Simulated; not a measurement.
# InSe2: what a guessed cell relaxes into

The task: take a trial cell of InSe2 to zero force and stress.

Program: an electronic-structure code. Level of theory: DFT PBE, scalar-relativistic, plane waves, PAW. These are calculated values, not measurements.

**1. The system as given**

Symmetry: P4/nmm, No. 129, tetragonal system. Conventional cell: a = 3.895 Å, b = 3.895 Å, c = 9.626 Å, α = 90.00°, β = 90.00°, γ = 90.00°. In (site symmetry 4mm) is surrounded by 4 Se at 2.84 Å. Around Se (site symmetry 4mm) lie 4 In at 2.84 Å. Se (site symmetry -4m2) is surrounded by 4 Se at 2.75 Å.

Coordinates:

```cif
data_structure
_symmetry_space_group_name_H-M 'P4/nmm:1'
_symmetry_Int_Tables_number 129
_cell_length_a 3.8949
_cell_length_b 3.8949
_cell_length_c 9.6262
_cell_angle_alpha 90.000
_cell_angle_beta 90.000
_cell_angle_gamma 90.000
_cell_volume 146.03
loop_
_atom_site_label
_atom_site_type_symbol
_atom_site_symmetry_multiplicity
_atom_site_Wyckoff_symbol
_atom_site_fract_x
_atom_site_fract_y
_atom_site_fract_z
_atom_site_occupancy
In1 In 2 c 0.00000 0.50000 0.70647 1
Se1 Se 2 c 0.00000 0.50000 0.36621 1
Se2 Se 2 a 0.00000 0.00000 0.00000 1
```

The start is a polymorph listed in a database, not an invented cell.

**2. Probe: one point on a coarse mesh**

Input file input.yaml:

```yaml
crystal:
  lattice:
    - [3.89489293, 0.0, 0.0]
    - [0.0, 3.89489293, 0.0]
    - [0.0, 0.0, 9.62623119]
  atoms:
    - { symbol: In, position: [0.0, 0.5, 0.70646799] }
    - { symbol: In, position: [0.5, 0.0, 0.29353201] }
    - { symbol: Se, position: [0.0, 0.5, 0.36621201] }
    - { symbol: Se, position: [0.5, 0.0, 0.63378799] }
    - { symbol: Se, position: [0.0, 0.0, 0.0] }
    - { symbol: Se, position: [0.5, 0.5, 0.0] }
basis:
  ecutwfc: 420
kpoints:
  mp_grid: { grid: [4, 4, 2] }
hamiltonian:
  xc: pbe
scf:
  occupations: { method: gaussian, width: 0.1 }
  lower_state_search: "off"
output:
  forces: true
  stress: true
  eigenvalues: true
```

Command:

```
$ dft run input.yaml --threads 1 --pin off --max-ram 2560MiB --backend cpu --events-out ev --progress --plain --runs-dir out
```

Output (excerpt; [...] marks lines left out):

```text
[...]
SCF converged after 7 iterations
Free energy (F): -33073.127276 eV
[...]
E sigma→0 (E₀):  -33073.117978 eV
Entropy (-TS):   -0.018597 eV (-3.099 meV/atom)
Fermi energy:    8.808650 eV
[...]
--- Forces (eV/Å), atoms counted from 1 ---
  atom   1  In     0.00000000     0.00000000    -0.15130534
  atom   2  In     0.00000000     0.00000000     0.15130534
  atom   3  Se     0.00000000     0.00000000    -0.03425795
  atom   4  Se    -0.00000000     0.00000000     0.03425795
  atom   5  Se    -0.00000000     0.00000000    -0.00000000
  atom   6  Se    -0.00000000     0.00000000    -0.00000000
[...]
--- Stress (GPa, compression-positive) ---
        0.021262       0.000000       0.000000
        0.000000       0.021262       0.000000
        0.000000       0.000000       0.558785
  P = ⅓ Tr σ = 0.2004 GPa (2.004 kbar)
--- Band table (eV; the first three rows and the last of 12) ---
[...]
```

It took 2.9 s on 1 thread of Intel Xeon 6975P-C (Granite Rapids), shared host; peak memory 0.46 GiB.

Read-out: pressure 0.2 GPa, largest force 0.15 eV/Å, gap on this mesh none (metal). The relaxation goes to the converged mesh at once.

(Continued in part 2 of 3.)
